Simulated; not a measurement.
**SiAs+ (singlet): trial inputs and their diagnosis at distance Si1–As2 = 3.763 Å**

3 inputs are run for SiAs+ (singlet) as typed; the log has to tell whether the result can be used and what must change.

Program: an electronic-structure code, Gaussian basis. Level of theory: the settings change from run to run. These are calculated values, not measurements.

26 further runs of the same task are left out: 3 for a known fault of the program, 19 that didn't finish, 4 set aside as unsound or not needed.

## (1) What is computed

The geometry derives from a PBE0/def2-TZVP stationary point (not a proven minimum). One bond is set to the value named and the two fragments are kept rigid. No spin-orbit coupling is included. 

2 atoms, charge 1, spin multiplicity 1.

Atoms are counted from 1 here; the program's logs count them from 0.

No contacts short enough for the rule that draws bonds.

## (2) Input 1

Input file in.yaml:

```yaml
crystal:
  periodic: [false, false, false]
  atoms:
    - {symbol: Si, position_ang: [0.000000, 0.000000, 0.000000]}
    - {symbol: As, position_ang: [0.000000, 0.000000, 3.763000]}
basis:
  gaussian: {orbitals: cc-pVDZ}
total_charge: 1
magnetization: {spin_polarized: false}
hamiltonian: {xc: {name: PBE0}}
correlation: {method: mp4, electrons: outside_noble_gas}
scf: {lower_state_search: off}
```

Launch:

```
$ dft run in.yaml --threads 1 --pin off --events-out ev --progress --plain --max-ram 2393MiB
```

The program printed:

```text
Error: YAML parse error: error: line 11 column 23: unknown variant `mp4`, expected one of mp2, rpa, ccsd, ccsd_t, bccd, bccd_t, ccsdt, ccsdt_q, ccsdt_q_b, ccsdtq, fci, sc_nevpt2, fic_nevpt4_sd, fic_mrcisd_q, fic_mrcisd_q_relaxed
  --> <input>:11:23
   |
 9 | magnetization: {spin_polarized: false}
10 | hamiltonian: {xc: {name: PBE0}}
11 | correlation: {method: mp4, electrons: outside_noble_gas}
   |                       ^ unknown variant `mp4`, expected one of mp2, rpa, ccsd, ccsd_t, bccd, bccd_t, ccsdt, ccsdt_q, ccsdt_q_b, ccsdtq, fci, sc_nevpt2, fic_nevpt4_sd, fic_mrcisd_q, fic_mrcisd_q_relaxed
12 | scf: {lower_state_search: off}
   |
```

Run time: 0.03 s. Hardware: 1 thread of Arm Neoverse V2, shared host.

**Diagnosis.** The run was refused. The method's name isn't one that the program knows. Fix: name one from the list in the message.

## (3) Input 2

Input file in.yaml:

```yaml
crystal:
  periodic: [false, false, false]
  atoms:
    - {symbol: Si, position_ang: [0.000000, 0.000000, 0.000000]}
    - {symbol: As, position_ang: [0.000000, 0.000000, 3.763000]}
basis:
  gaussian: {orbitals: STO-3G}
total_charge: 1
magnetization: {spin_polarized: false}
correlation: {method: sc_nevpt2, electrons: outside_noble_gas, diis_vectors: 12}
```

The command is unchanged.

The program printed:

```text
Error: "diis_vectors" apply only to coupled cluster; leave them out
```

Run time: 0.03 s. Hardware: 1 thread of Arm Neoverse V2, shared host.

**Diagnosis.** The run was refused. It says: «"diis_vectors" apply only to coupled cluster».

## (4) Input 3

Input file in.yaml:

```yaml
crystal:
  periodic: [false, false, false]
  atoms:
    - {symbol: Si, position_ang: [0.000000, 0.000000, 0.000000]}
    - {symbol: As, position_ang: [0.000000, 0.000000, 1.991380]}
basis:
  gaussian: {orbitals: cc-pVDZ}
total_charge: 1
correlation: {method: sc_nevpt2, electrons: outside_noble_gas, active_space: {window: {electrons: 8, orbitals: 7}}}
scf: {lower_state_search: full}
output: {forces: true}
```

The command is unchanged.

The program printed (excerpt; [...] marks lines left out):

```text
Functional definition: HF
  name "HF"
  cite "Fock, Z. Phys. 61, 126 (1930) doi:10.1007/BF01340294"
  parent pbe
[...]
514 factors; integrals over basis functions are off by at most 9.7e-4 eV
[...]
mean field -68645.73068813 eV, -2522.6840730413 hartree, gradient 1.9e-6 eV, S^2 0.000000; 12 other end points of the search recorded, 0 dependent functions left out; unrestricted orbitals would lower it
reference -68645.72933156 eV, -2522.6840231883 hartree; 23, 23 occupied and 22, 22 virtual orbitals, 514 factors
state -68648.10600706 eV, -2522.7713644019 hartree
state -68648.10600706 eV, -2522.7713644019 hartree; corrected -68650.47302613 eV, -2522.8583507484 hartree
[...]
Total energy: -68650.47302613 eV, -2522.8583507484 hartree
Atom 0 at     0.000000     0.000000     0.000000 Å, force    -0.000000    -0.000000    -3.369820 eV/Å
Atom 1 at     0.000000     0.000000     1.991380 Å, force     0.000000     0.000000     3.369820 eV/Å
Dipole moment:     0.000000    -0.000000    -0.643808 e Å
```

It took 4 s on 1 thread of Arm Neoverse V2, shared host.

Diagnosis: The run converged, which proves nothing about the input. The coordinates are scaled by the bohr-ångström factor. The shortest distance is 1.99 Å, against 3.76 Å in the geometry of step 1. Its energy belongs to another geometry. Cure: restore the coordinates in ångström.

## (5) How the runs ended

| input | level | ended | cause | time |
| --- | --- | --- | --- | --- |
| 1 | 'mp4'/cc-pVDZ | refused | the method's name isn't one that the program knows | 0.03 s |
| 2 | 'sc_nevpt2'/STO-3G | refused | "diis_vectors" apply only to coupled cluster | 0.03 s |
| 3 | NEVPT2(8,7)/cc-pVDZ | converged | the coordinates are scaled by the bohr-ångström factor | 4 s |

2 refused, 1 converged. The input that converges on a wrong geometry or spin is the dangerous one: no error points at it, so geometry and ⟨S²⟩ have to be checked.
